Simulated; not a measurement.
# LaN3F: a trial structure relaxed, part 2 of 3

Where does this trial cell of LaN3F go when cell and atoms are let free?

DFT PBE, scalar-relativistic, plane waves, PAW.

## (3) A loose first relaxation

Input file input.yaml:

```yaml
crystal:
  lattice:
    - [3.83178769, 0.0, 0.0]
    - [0.0, 3.83178769, 0.0]
    - [0.0, 0.0, 4.84389393]
  atoms:
    - { symbol: La, position: [0.0, 0.0, 0.98389405] }
    - { symbol: "N", position: [0.0, 0.5, 0.50067651] }
    - { symbol: "N", position: [0.5, 0.5, 0.10013644] }
    - { symbol: "N", position: [0.5, 0.0, 0.50067651] }
    - { symbol: F, position: [0.5, 0.5, 0.68721551] }
basis:
  ecutwfc: 420
kpoints:
  mp_grid: { grid: [4, 4, 4] }
hamiltonian:
  xc: pbe
scf:
  occupations: { method: gaussian, width: 0.1 }
  lower_state_search: "off"
output:
  forces: true
  stress: true
  eigenvalues: true
relax:
  adjacent_minimum: "off"
  f_tol: 0.04
  max_steps: 70
  cell: { stress_tol: 0.4 }
```

The run is started by

```sh
> dft run input.yaml --threads 1 --pin off --max-ram 2560MiB --backend cpu --events-out ev --progress --plain --runs-dir out
```

Log:

```text
Warning: RAYON_NUM_THREADS=1 ignored (pool sized by the plan → 1); use --threads N
Engine: dft, x86_64-unknown-linux-gnu
Pseudopotentials: kind: paw
Pseudopotential: La, paw, valence charge 11, recommended cutoff 420 eV (normal), La.paw
Pseudopotential: N, paw, valence charge 5, recommended cutoff 420 eV (normal), N.paw
Pseudopotential: F, paw, valence charge 7, recommended cutoff 420 eV (normal), F.paw
Functional definition: PBE
  parameter kappa = 0.804
  parameter beta = 0.06672455060314922
  exchange = pbe_x(kappa = kappa, mu = beta*pi^2/3)
  correlation = pbe_c(beta = beta)
Crystal: 5 atoms, lattice volume = 71.121 Å³
Basis set: ecut = 420 eV, 1401 PW (Γ), exchange–correlation on 54×54×72 points (8 copies of the dense FFT grid, shifted against one another)
Bands: 22, of which v1, the nominal top of the filled ones, is band 17 counted from 1 (16 counted from 0)
Symmetry: 8 space group operations
Space group: P4mm (ITA 99), of the structure as read, at distance tolerance 4.1e-5 Å
k-points: 18 of 64 (time reversal used)
Non-local potential: La, projectors of the file, l = 0: 3, l = 1: 2, l = 2: 2, l = 3: 3
Non-local potential: N, projectors of the file, l = 0: 2, l = 1: 2, l = 2: 1
Non-local potential: F, projectors of the file, l = 0: 2, l = 1: 2, l = 2: 1
PAW form: soft (Blöchl's): semilocal exchange-correlation on the pseudo side does not see the compensation charge
PAW one-centre angular grid: La, 590 points (default); XC on 64 Gauss nodes
PAW one-centre angular grid: N, 110 points (default); XC on 64 Gauss nodes
PAW one-centre angular grid: F, 110 points (default); XC on 64 Gauss nodes
Initial density: superposition of atomic densities (neutral atoms: chi_scale 0, normalization atom), corrected by the library's trained network
Initial wavefunctions: pseudopotential atomic-orbital guess
Functional: x = pbe(κ = 0.804, μ = 0.2195149727645171), c = pbe(β = 0.06672455060314922)
SCF iter   1: F=—  HF=-8200.836558 eV  |F-HF|=—  |Δ(HF+E_count)|=         —  Δρ=7.13e-3  dr2=2.90e-2  ethr=1.77e-3  ⟨swp⟩=3.6  Hψ=1519  notcnv=0
preconditioner: auto → Resta (q_TF=auto, 2.401 Å⁻¹)  ε∞=7.0  [insulator: Δε(μ)=0.114 eV  Ē_g=9.993 eV  σ=0.100 eV  W_gap=0.53  n_scr=18 (ndim 8)  ℏωp=24.5 eV  f_vac=0.000  D(μ)=2.29/eV (n_scr^D=18)  ε∞_Penn≈7.0]
SCF iter   2: F=—  HF=-8200.835121 eV  |F-HF|=—  |Δ(HF+E_count)|=   1.44e-3  Δρ=3.29e-3  dr2=6.12e-3  ethr=8.79e-5  ⟨swp⟩=1.1  Hψ=541  notcnv=0
SCF iter   3: F=—  HF=-8200.835789 eV  |F-HF|=—  |Δ(HF+E_count)|=   6.68e-4  Δρ=5.05e-4  dr2=1.69e-4  ethr=1.85e-5  ⟨swp⟩=2.4  Hψ=647  notcnv=0
SCF iter   4: F=—  HF=-8200.835844 eV  |F-HF|=—  |Δ(HF+E_count)|=   5.54e-5  Δρ=2.11e-4  dr2=2.70e-5  ethr=5.12e-7  ⟨swp⟩=2.3  Hψ=619  notcnv=0
SCF iter   5: F=—  HF=-8200.835882 eV  |F-HF|=—  |Δ(HF+E_count)|=   3.72e-5  Δρ=4.18e-5  dr2=1.84e-6  ethr=8.17e-8  ⟨swp⟩=2.6  Hψ=647  notcnv=0
SCF iter   6: F=—  HF=-8200.835882 eV  |F-HF|=—  |Δ(HF+E_count)|=   7.58e-7  Δρ=1.28e-5  dr2=1.42e-7  ethr=5.56e-9  ⟨swp⟩=2.5  Hψ=662  notcnv=0
SCF iter   7: F=-8200.835882 eV  HF=-8200.835882 eV  |F-HF|=1.12e-9  |Δ(HF+E_count)|=   1.54e-8  Δρ=3.19e-6  dr2=6.44e-9  ethr=3.03e-10  ⟨swp⟩=6.8  Hψ=1644  notcnv=0
SCF 1 converged in 7 iterations: F = -8200.835882 eV  dr2 = 6.44e-9
relax step   1: F+E_penalty+E_count = -8200.83588239 eV  Δ(F+E_penalty+E_count) = +0.000e0 eV  max|allowed force component| = 6.696e-1 eV/Å  Δτ_max = 0.0000 Å  P = -13.351 GPa  Ω = 71.121 Å³  (7 SCF iters, dr2 threshold 1.00e-7 eV, accepted)
Crystal: 5 atoms, lattice volume = 63.384 Å³
Basis set: ecut = 420 eV, 1231 PW (Γ), exchange–correlation on 54×54×72 points (8 copies of the dense FFT grid, shifted against one another)
Initial density: handed on by an earlier stage of this run
Initial wavefunctions: those handed on with the density
SCF iter   1: F=—  HF=-8201.715932 eV  |F-HF|=—  |Δ(HF+E_count)|=         —  Δρ=3.58e-2  dr2=1.05e0  ethr=3.10e-3  ⟨swp⟩=10.5  Hψ=2339  notcnv=0
preconditioner: auto → Kerker (q_TF=auto, 2.447 Å⁻¹)  [metal: Δε(μ)=0.074 eV  Ē_g=10.259 eV  σ=0.100 eV  W_gap=0.36  n_scr=18 (ndim 8)  ℏωp=26.0 eV  f_vac=0.000  D(μ)=3.31/eV (n_scr^D=28)]
SCF iter   2: F=—  HF=-8201.608034 eV  |F-HF|=—  |Δ(HF+E_count)|=   1.08e-1  Δρ=1.72e-2  dr2=3.36e-1  ethr=3.10e-3  ⟨swp⟩=2.1  Hψ=602  notcnv=0  defer=9
preconditioner: auto → Resta (q_TF=auto, 2.447 Å⁻¹)  ε∞=7.3  [insulator: Δε(μ)=0.107 eV  Ē_g=10.326 eV  σ=0.100 eV  W_gap=0.52  n_scr=18 (ndim 8)  ℏωp=26.0 eV  f_vac=0.000  D(μ)=2.65/eV (n_scr^D=20)  ε∞_Penn≈7.3]
SCF iter   3: F=—  HF=-8201.546614 eV  |F-HF|=—  |Δ(HF+E_count)|=   6.14e-2  Δρ=3.96e-3  dr2=1.94e-2  ethr=1.02e-3  ⟨swp⟩=2.4  Hψ=582  notcnv=0  defer=9
SCF iter   4: F=—  HF=-8201.542704 eV  |F-HF|=—  |Δ(HF+E_count)|=   3.91e-3  Δρ=1.45e-3  dr2=1.39e-3  ethr=5.87e-5  ⟨swp⟩=2.4  Hψ=720  notcnv=0  defer=9
SCF iter   5: F=—  HF=-8201.542510 eV  |F-HF|=—  |Δ(HF+E_count)|=   1.94e-4  Δρ=3.91e-4  dr2=7.10e-5  ethr=4.20e-6  ⟨swp⟩=2.7  Hψ=721  notcnv=0  defer=9
SCF iter   6: F=—  HF=-8201.542585 eV  |F-HF|=—  |Δ(HF+E_count)|=   7.48e-5  Δρ=1.03e-4  dr2=4.57e-6  ethr=2.15e-7  ⟨swp⟩=2.4  Hψ=605  notcnv=0  defer=9
SCF iter   7: F=-8201.542589 eV  HF=-8201.542589 eV  |F-HF|=1.03e-7  |Δ(HF+E_count)|=   3.84e-6  Δρ=1.78e-5  dr2=1.89e-7  ethr=1.52e-9  ⟨swp⟩=7.9  Hψ=2014  notcnv=0
SCF 2 converged in 7 iterations: F = -8201.542589 eV  dr2 = 1.89e-7
relax step   2: F+E_penalty+E_count = -8201.54258881 eV  Δ(F+E_penalty+E_count) = -7.067e-1 eV  max|allowed force component| = 9.092e-1 eV/Å  Δτ_max = 0.0748 Å  P = -5.464 GPa  Ω = 63.384 Å³  energy of the carried Pulay correction = +2.801e-2 eV  (7 SCF iters, dr2 threshold 5.00e-7 eV, accepted)
Crystal: 5 atoms, lattice volume = 58.322 Å³
Basis set: ecut = 420 eV, 1151 PW (Γ), exchange–correlation on 54×54×72 points (8 copies of the dense FFT grid, shifted against one another)
SCF iter   1: F=—  HF=-8202.317045 eV  |F-HF|=—  |Δ(HF+E_count)|=         —  Δρ=4.77e-2  dr2=1.52e0  ethr=3.10e-3  ⟨swp⟩=10.7  Hψ=2553  notcnv=0
preconditioner: auto → Kerker (q_TF=auto, 2.481 Å⁻¹)  [metal: Δε(μ)=0.108 eV  Ē_g=10.642 eV  σ=0.100 eV  W_gap=0.47  n_scr=18 (ndim 8)  ℏωp=27.1 eV  f_vac=0.000  D(μ)=5.60/eV (n_scr^D=80)]
SCF iter   2: F=—  HF=-8202.173034 eV  |F-HF|=—  |Δ(HF+E_count)|=   1.44e-1  Δρ=2.22e-2  dr2=4.25e-1  ethr=3.10e-3  ⟨swp⟩=2.1  Hψ=588  notcnv=0  defer=13
preconditioner: auto → Resta (q_TF=auto, 2.481 Å⁻¹)  ε∞=7.5  [insulator: Δε(μ)=0.114 eV  Ē_g=10.655 eV  σ=0.100 eV  W_gap=0.56  n_scr=18 (ndim 8)  ℏωp=27.1 eV  f_vac=0.000  D(μ)=3.80/eV (n_scr^D=36)  ε∞_Penn≈7.5]
SCF iter   3: F=—  HF=-8202.098270 eV  |F-HF|=—  |Δ(HF+E_count)|=   7.48e-2  Δρ=5.41e-3  dr2=2.99e-2  ethr=1.29e-3  ⟨swp⟩=3.0  Hψ=710  notcnv=0  defer=13
SCF iter   4: F=—  HF=-8202.092485 eV  |F-HF|=—  |Δ(HF+E_count)|=   5.78e-3  Δρ=1.29e-3  dr2=1.29e-3  ethr=9.06e-5  ⟨swp⟩=2.4  Hψ=711  notcnv=0  defer=13
SCF iter   5: F=—  HF=-8202.092456 eV  |F-HF|=—  |Δ(HF+E_count)|=   2.87e-5  Δρ=3.52e-4  dr2=6.29e-5  ethr=3.92e-6  ⟨swp⟩=2.7  Hψ=684  notcnv=0  defer=13
SCF iter   6: F=—  HF=-8202.092452 eV  |F-HF|=—  |Δ(HF+E_count)|=   4.47e-6  Δρ=1.67e-4  dr2=1.62e-5  ethr=1.91e-7  ⟨swp⟩=2.0  Hψ=600  notcnv=0  defer=13
SCF iter   7: F=—  HF=-8202.092450 eV  |F-HF|=—  |Δ(HF+E_count)|=   1.75e-6  Δρ=4.63e-5  dr2=9.33e-7  ethr=4.91e-8  ⟨swp⟩=2.1  Hψ=551  notcnv=0  defer=13
SCF iter   8: F=-8202.092450 eV  HF=-8202.092450 eV  |F-HF|=9.62e-9  |Δ(HF+E_count)|=   2.47e-7  Δρ=6.96e-6  dr2=2.69e-8  ethr=1.52e-9  ⟨swp⟩=8.4  Hψ=2011  notcnv=0
SCF 3 converged in 8 iterations: F = -8202.092450 eV  dr2 = 2.69e-8
relax step   3: F+E_penalty+E_count = -8202.09245010 eV  Δ(F+E_penalty+E_count) = -5.499e-1 eV  max|allowed force component| = 1.588e0 eV/Å  Δτ_max = 0.1493 Å  P = +4.469 GPa  Ω = 58.322 Å³  energy of the carried Pulay correction = +4.815e-2 eV  (8 SCF iters, dr2 threshold 5.00e-7 eV, accepted)
[... from here on, the SCF cycles and remarks between the steps are left out ...]
relax step   4: F+E_penalty+E_count = -8202.82771290 eV  Δ(F+E_penalty+E_count) = -7.353e-1 eV  max|allowed force component| = 3.233e0 eV/Å  Δτ_max = 0.1928 Å  P = +15.742 GPa  Ω = 55.310 Å³  energy of the carried Pulay correction = +6.091e-2 eV  (8 SCF iters, dr2 threshold 5.00e-7 eV, accepted)
relax step   5: F+E_penalty+E_count = -8203.68341063 eV  Δ(F+E_penalty+E_count) = -8.557e-1 eV  max|allowed force component| = 2.341e0 eV/Å  Δτ_max = 0.1949 Å  P = +12.533 GPa  Ω = 56.139 Å³  energy of the carried Pulay correction = +5.734e-2 eV  (7 SCF iters, dr2 threshold 5.00e-7 eV, accepted)
relax step   6: F+E_penalty+E_count = -8204.56427895 eV  Δ(F+E_penalty+E_count) = -8.809e-1 eV  max|allowed force component| = 1.544e0 eV/Å  Δτ_max = 0.1950 Å  P = +2.119 GPa  Ω = 58.453 Å³  energy of the carried Pulay correction = +4.761e-2 eV  (7 SCF iters, dr2 threshold 5.00e-7 eV, accepted)
relax step   7: F+E_penalty+E_count = -8205.26527369 eV  Δ(F+E_penalty+E_count) = -7.010e-1 eV  max|allowed force component| = 1.491e0 eV/Å  Δτ_max = 0.1949 Å  P = -0.111 GPa  Ω = 58.637 Å³  energy of the carried Pulay correction = +4.685e-2 eV  (7 SCF iters, dr2 threshold 5.00e-7 eV, accepted)
relax step   8: F+E_penalty+E_count = -8205.91004582 eV  Δ(F+E_penalty+E_count) = -6.448e-1 eV  max|allowed force component| = 7.467e-1 eV/Å  Δτ_max = 0.2000 Å  P = -2.386 GPa  Ω = 58.181 Å³  energy of the carried Pulay correction = +4.874e-2 eV  (8 SCF iters, dr2 threshold 5.00e-7 eV, accepted)
relax step   9: F+E_penalty+E_count = -8206.14186909 eV  Δ(F+E_penalty+E_count) = -2.318e-1 eV  max|allowed force component| = 4.300e-1 eV/Å  Δτ_max = 0.1947 Å  P = +3.648 GPa  Ω = 55.634 Å³  energy of the carried Pulay correction = +5.950e-2 eV  (9 SCF iters, dr2 threshold 5.00e-7 eV, accepted)
relax step  10: F+E_penalty+E_count = -8206.21655100 eV  Δ(F+E_penalty+E_count) = -7.468e-2 eV  max|allowed force component| = 7.213e-1 eV/Å  Δτ_max = 0.0789 Å  P = +0.914 GPa  Ω = 57.657 Å³  energy of the carried Pulay correction = +5.092e-2 eV  (8 SCF iters, dr2 threshold 5.00e-7 eV, accepted)
relax step  11: F+E_penalty+E_count = -8206.27552766 eV  Δ(F+E_penalty+E_count) = -5.898e-2 eV  max|allowed force component| = 4.937e-1 eV/Å  Δτ_max = 0.1104 Å  P = +1.340 GPa  Ω = 59.806 Å³  energy of the carried Pulay correction = +4.208e-2 eV  (8 SCF iters, dr2 threshold 5.00e-7 eV, accepted)
relax step  12: F+E_penalty+E_count = -8206.36938610 eV  Δ(F+E_penalty+E_count) = -9.386e-2 eV  max|allowed force component| = 2.125e-1 eV/Å  Δτ_max = 0.0970 Å  P = -2.109 GPa  Ω = 62.987 Å³  energy of the carried Pulay correction = +2.953e-2 eV  (8 SCF iters, dr2 threshold 5.00e-7 eV, accepted)
relax step  13: F+E_penalty+E_count = -8206.39392113 eV  Δ(F+E_penalty+E_count) = -2.454e-2 eV  max|allowed force component| = 5.658e-1 eV/Å  Δτ_max = 0.1130 Å  P = +0.986 GPa  Ω = 64.487 Å³  energy of the carried Pulay correction = +2.382e-2 eV  (8 SCF iters, dr2 threshold 5.00e-7 eV, accepted)
relax step  14: F+E_penalty+E_count = -8206.40324505 eV  Δ(F+E_penalty+E_count) = -9.324e-3 eV  max|allowed force component| = 3.317e-1 eV/Å  Δτ_max = 0.0562 Å  P = +1.006 GPa  Ω = 63.343 Å³  energy of the carried Pulay correction = +2.817e-2 eV  (8 SCF iters, dr2 threshold 5.00e-7 eV, accepted)
relax step  15: F+E_penalty+E_count = -8206.39684695 eV  Δ(F+E_penalty+E_count) = +6.398e-3 eV  max|allowed force component| = 3.280e-1 eV/Å  Δτ_max = 0.0655 Å  P = -0.578 GPa  Ω = 65.156 Å³  energy of the carried Pulay correction = +2.131e-2 eV  (9 SCF iters, dr2 threshold 5.00e-7 eV, accepted)
relax step  16: F+E_penalty+E_count = -8206.41129020 eV  Δ(F+E_penalty+E_count) = -1.444e-2 eV  max|allowed force component| = 3.964e-2 eV/Å  Δτ_max = 0.0441 Å  P = -0.185 GPa  Ω = 64.438 Å³  energy of the carried Pulay correction = +2.400e-2 eV  (8 SCF iters, dr2 threshold 5.00e-7 eV, accepted)
relax step  17: F+E_penalty+E_count = -8206.42550612 eV  Δ(F+E_penalty+E_count) = -1.422e-2 eV  max|allowed force component| = 3.625e-2 eV/Å  Δτ_max = 0.0000 Å  P = -0.012 GPa  Ω = 64.438 Å³  stress off target by 1.27e0 GPa  SCF on the basis re-selected at this cell (its energy is not comparable with the rows above)  (8 SCF iters)
relax step  18: F+E_penalty+E_count = -8206.42985327 eV  Δ(F+E_penalty+E_count) = -4.347e-3 eV  max|allowed force component| = 3.240e-2 eV/Å  Δτ_max = 0.0255 Å  P = +0.281 GPa  Ω = 65.256 Å³  energy of the carried Pulay correction = -3.569e-3 eV  (7 SCF iters, dr2 threshold 5.00e-7 eV, accepted)
relax step  19: F+E_penalty+E_count = -8206.42847316 eV  Δ(F+E_penalty+E_count) = +1.380e-3 eV  max|allowed force component| = 2.494e-2 eV/Å  Δτ_max = 0.0110 Å  P = -0.173 GPa  Ω = 65.868 Å³  energy of the carried Pulay correction = -6.051e-3 eV  (6 SCF iters, dr2 threshold 5.00e-7 eV, accepted)
Basis set: ecut = 420 eV, 1279 PW (Γ), exchange–correlation on 48×48×80 points (8 copies of the dense FFT grid, shifted against one another)
iter 1 solved again at ethr=5.66e-8 eV; its pass at ethr=3.10e-3 eV (dr2=1.87e-5 eV) is discarded
SCF iter   1: F=—  HF=-8206.436589 eV  |F-HF|=—  |Δ(HF+E_count)|=         —  Δρ=2.99e-4  dr2=1.19e-5  ethr=5.66e-8  ⟨swp⟩=3.7  Hψ=2999  notcnv=0
preconditioner: auto → LDOS  [metal: Δε(μ)=0.044 eV  Ē_g=11.733 eV  σ=0.100 eV  W_gap=0.25  n_scr=16 (ndim 8)  ℏωp=25.5 eV  f_vac=0.073  D(μ)=5.63/eV (n_scr^D=66)  β→1.0]
SCF iter   2: F=—  HF=-8206.436567 eV  |F-HF|=—  |Δ(HF+E_count)|=   2.18e-5  Δρ=9.67e-5  dr2=3.65e-6  ethr=3.61e-8  ⟨swp⟩=2.0  Hψ=675  notcnv=0
SCF iter   3: F=—  HF=-8206.436569 eV  |F-HF|=—  |Δ(HF+E_count)|=   2.08e-6  Δρ=4.33e-5  dr2=1.16e-6  ethr=1.11e-8  ⟨swp⟩=2.0  Hψ=608  notcnv=0
SCF iter   4: F=—  HF=-8206.436570 eV  |F-HF|=—  |Δ(HF+E_count)|=   4.13e-7  Δρ=2.28e-5  dr2=3.84e-7  ethr=3.50e-9  ⟨swp⟩=2.1  Hψ=477  notcnv=0
SCF iter   5: F=—  HF=-8206.436570 eV  |F-HF|=—  |Δ(HF+E_count)|=   1.61e-8  Δρ=1.02e-5  dr2=8.12e-8  ethr=1.16e-9  ⟨swp⟩=2.3  Hψ=608  notcnv=0
SCF iter   6: F=-8206.436570 eV  HF=-8206.436570 eV  |F-HF|=1.65e-9  |Δ(HF+E_count)|=   1.03e-8  Δρ=2.00e-6  dr2=2.60e-9  ethr=9.70e-12  ⟨swp⟩=3.2  Hψ=1713  notcnv=0
SCF 20 converged in 6 iterations: F = -8206.436570 eV  dr2 = 2.60e-9
relax step  20: F+E_penalty+E_count = -8206.43656954 eV  Δ(F+E_penalty+E_count) = -8.096e-3 eV  max|allowed force component| = 2.387e-2 eV/Å  Δτ_max = 0.0000 Å  P = +0.023 GPa  Ω = 65.868 Å³  stress off target by 3.12e-1 GPa  SCF on the basis re-selected at this cell (its energy is not comparable with the rows above)  (6 SCF iters)
basis re-selected at this cell: Δ(F+E_penalty+E_count) = -8.096e-3 eV, ΔP = +0.196 GPa vs the last step (what re-selecting the basis moved, of the pressure what is left beyond the Pulay correction that the steps carried, after the strain that the cell walked since its last selection, with what the two solves' SCF thresholds leave and, on support functions, any second-order correction that the steps lacked; it is no measure of the basis error at this ecutwfc). The dense FFT grid was sized anew with the basis: this SCF ran on 24×24×40 points, the steps before it on 24×24×36, so part of this shift can come from that change (see relax.cell in the input reference). This SCF's stress stands 3.12e-1 GPa from its target on what of the cell is left free (relax.cell.stress_tol is 4.00e-1 GPa) and its largest allowed force component is 2.39e-2 eV/Å (relax.f_tol is 4.00e-2 eV/Å): within both
SCF converged after 6 iterations
Free energy (F): -8206.436570 eV
Harris-Foulkes:  -8206.436570 eV  (|F-HF|=1.65e-9)
Internal energy: -8206.408389 eV  (E = F + TS)
E sigma→0 (E₀):  -8206.422479 eV
Entropy (-TS):   -0.028180 eV (-5.636 meV/atom)
Fermi energy:    9.363677 eV
--- Per-component energies (eV) ---
  E_band       = -55.985342
  E_kinetic    = 771.115046
  E_local      = -1581.457349  (includes V_loc(G=0)·N_el)
  E_nonlocal   = 310.295265
  E_hartree    = 550.361403
  E_xc         = -395.865998
  E_vxc        = -474.197761  (∫ρ·V_xc dr)
  E_paw        = -5994.839978  (= ΣΔE_a)
  E_vpaw       = -182.465030  (= ΣTr[D̂ρ^β])
  E_aug_tail   = 0.002313  (compensation charges beyond the density's cutoff)
  E_ewald      = -1866.019091
  E_smearing   = -0.028180  (= −TS)
  E_closure    = 0.000000  (closes the sum)
  Σ components = -8206.436570   (vs F -8206.436570, Δ=0.00e0)
--- Forces (eV/Å), atoms counted from 1 ---
  atom   1  La     0.00000000     0.00000000     0.02387827
  atom   2  N     -0.00000000     0.00000000    -0.01516051
  atom   3  N      0.00000000     0.00000000    -0.00400915
  atom   4  N      0.00000000    -0.00000000    -0.01516051
  atom   5  F      0.00000000     0.00000000     0.01048792
  max |Σ_I F_I| component: 3.60e-5 eV/Å
--- Stress (GPa, compression-positive) ---
       -0.121673       0.000000       0.000000
        0.000000      -0.121673       0.000000
        0.000000       0.000000       0.311651
  P = ⅓ Tr σ = 0.0228 GPa (0.228 kbar)
--- Band table (eV; the first three rows and the last of 18) ---
  k-point 0: bands = ["-23.0848", "-15.1454", "-9.6836", "-6.3426", "-6.3426", "-6.1261", "-2.5847", "1.5762", "1.7637", "1.7637", "2.8460", "3.3983", "3.3983", "5.6883", "7.2267", "8.7445", "8.7445", "10.4263", "10.6112", "12.0155", "12.0919", "12.0919"]
  k-point 1: bands = ["-23.0841", "-15.1461", "-9.7197", "-6.3407", "-6.3407", "-6.0623", "-2.5824", "1.5515", "1.7439", "1.7439", "3.1046", "3.4102", "3.4102", "5.2226", "7.1477", "8.7306", "8.7306", "10.5063", "10.7371", "12.0260", "12.1010", "12.1010"]
  k-point 2: bands = ["-23.0835", "-15.1467", "-9.7546", "-6.3389", "-6.3389", "-5.9996", "-2.5802", "1.5441", "1.7245", "1.7245", "3.4218", "3.4218", "3.4546", "4.6763", "7.0738", "8.7165", "8.7165", "10.5461", "10.8568", "12.0419", "12.1102", "12.1102"]
  k-point 17: bands = ["-22.6924", "-15.2550", "-8.0264", "-8.0264", "-6.5356", "-6.5218", "-4.5302", "-4.5302", "3.4826", "3.4826", "3.5492", "5.3668", "6.3605", "6.8842", "6.8842", "9.9195", "10.4753", "11.4674", "11.4674", "11.7718", "11.7718", "11.9546"]
--- Relaxed structure (18 steps of the walk, 18 accepted, 2 SCFs on fresh bases) ---
  F+E_penalty+E_count = -8206.43656954 eV   max|allowed force component| = 2.387e-2 eV/Å   (the final SCF, on the basis selected at the relaxed cell)
  cell:  # Å, volume = 65.8684 Å³
    - [3.4902804062866983, -1.6030679554005588e-33, 3.25066557622891e-32]
    - [-1.6030679554005588e-33, 3.4902804062866983, 0.0]
    - [4.109277581909861e-32, 0.0, 5.406999242476854]
  atoms:
    - { symbol: La, position: [-5.176977440310279e-34, 0.0, 0.9742555680196447] }
    - { symbol: N, position: [-1.925031417125074e-33, 0.5, 0.3011104366971943] }
    - { symbol: N, position: [0.5, 0.5, 0.3507799608184059] }
    - { symbol: N, position: [0.5, 4.276423536147513e-50, 0.3011104366971943] }
    - { symbol: F, position: [0.5, 0.5, 0.8453426177675611] }
```

It took 86 s on 1 thread of Intel Xeon at 2.70GHz, shared host; peak memory 0.4 GiB.

Step by step:

```
step  E - E(step 1) (eV/cell)  largest force component (eV/Å)  pressure (GPa)  volume (Å³)
   1                   0.0000                          0.6696          -13.35        71.12
   2                  -0.7067                          0.9092           -5.46        63.38
   3                  -1.2566                          1.5881            4.47        58.32
   4                  -1.9918                          3.2329           15.74        55.31
   5                  -2.8475                          2.3411           12.53        56.14
   6                  -3.7284                          1.5436            2.12        58.45
   7                  -4.4294                          1.4906           -0.11        58.64
   8                  -5.0742                          0.7467           -2.39        58.18
   9                  -5.3060                          0.4300            3.65        55.63
  10                  -5.3807                          0.7213            0.91        57.66
  11                  -5.4396                          0.4937            1.34        59.81
  12                  -5.5335                          0.2125           -2.11        62.99
  13                  -5.5580                          0.5658            0.99        64.49
  14                  -5.5674                          0.3317            1.01        63.34
  15                  -5.5610                          0.3280           -0.58        65.16
  16                  -5.5754                          0.0396           -0.18        64.44
  17                  -5.5896                          0.0362           -0.01        64.44
  18                  -5.5940                          0.0324            0.28        65.26
  19                  -5.5926                          0.0249           -0.17        65.87
  20                  -5.6007                          0.0239            0.02        65.87
```

Step 1 is the start. Steps 17, 20 each repeat the geometry before them on a plane-wave basis chosen anew, so the energy can jump there without any move. The walk judges its steps with a correction for the finite basis (Pulay term) that this column leaves out, so accepted steps can climb here and lower ones be refused.

|  | before | after | change |
| --- | --- | --- | --- |
| a (Å) | 3.832 | 3.490 | -8.9 % |
| b (Å) | 3.832 | 3.490 | -8.9 % |
| c (Å) | 4.844 | 5.407 | +11.6 % |
| volume (Å³/atom) | 14.22 | 13.17 | -7.4 % |
| shortest distance (Å) | 2.000 | 1.766 | -11.7 % |
| space group (0.01 Å) | P4mm | P4mm | same |

The run keeps the 8 symmetry operations of the start, so it could not have lowered the symmetry.

(Part 2 of 3 ends here.)
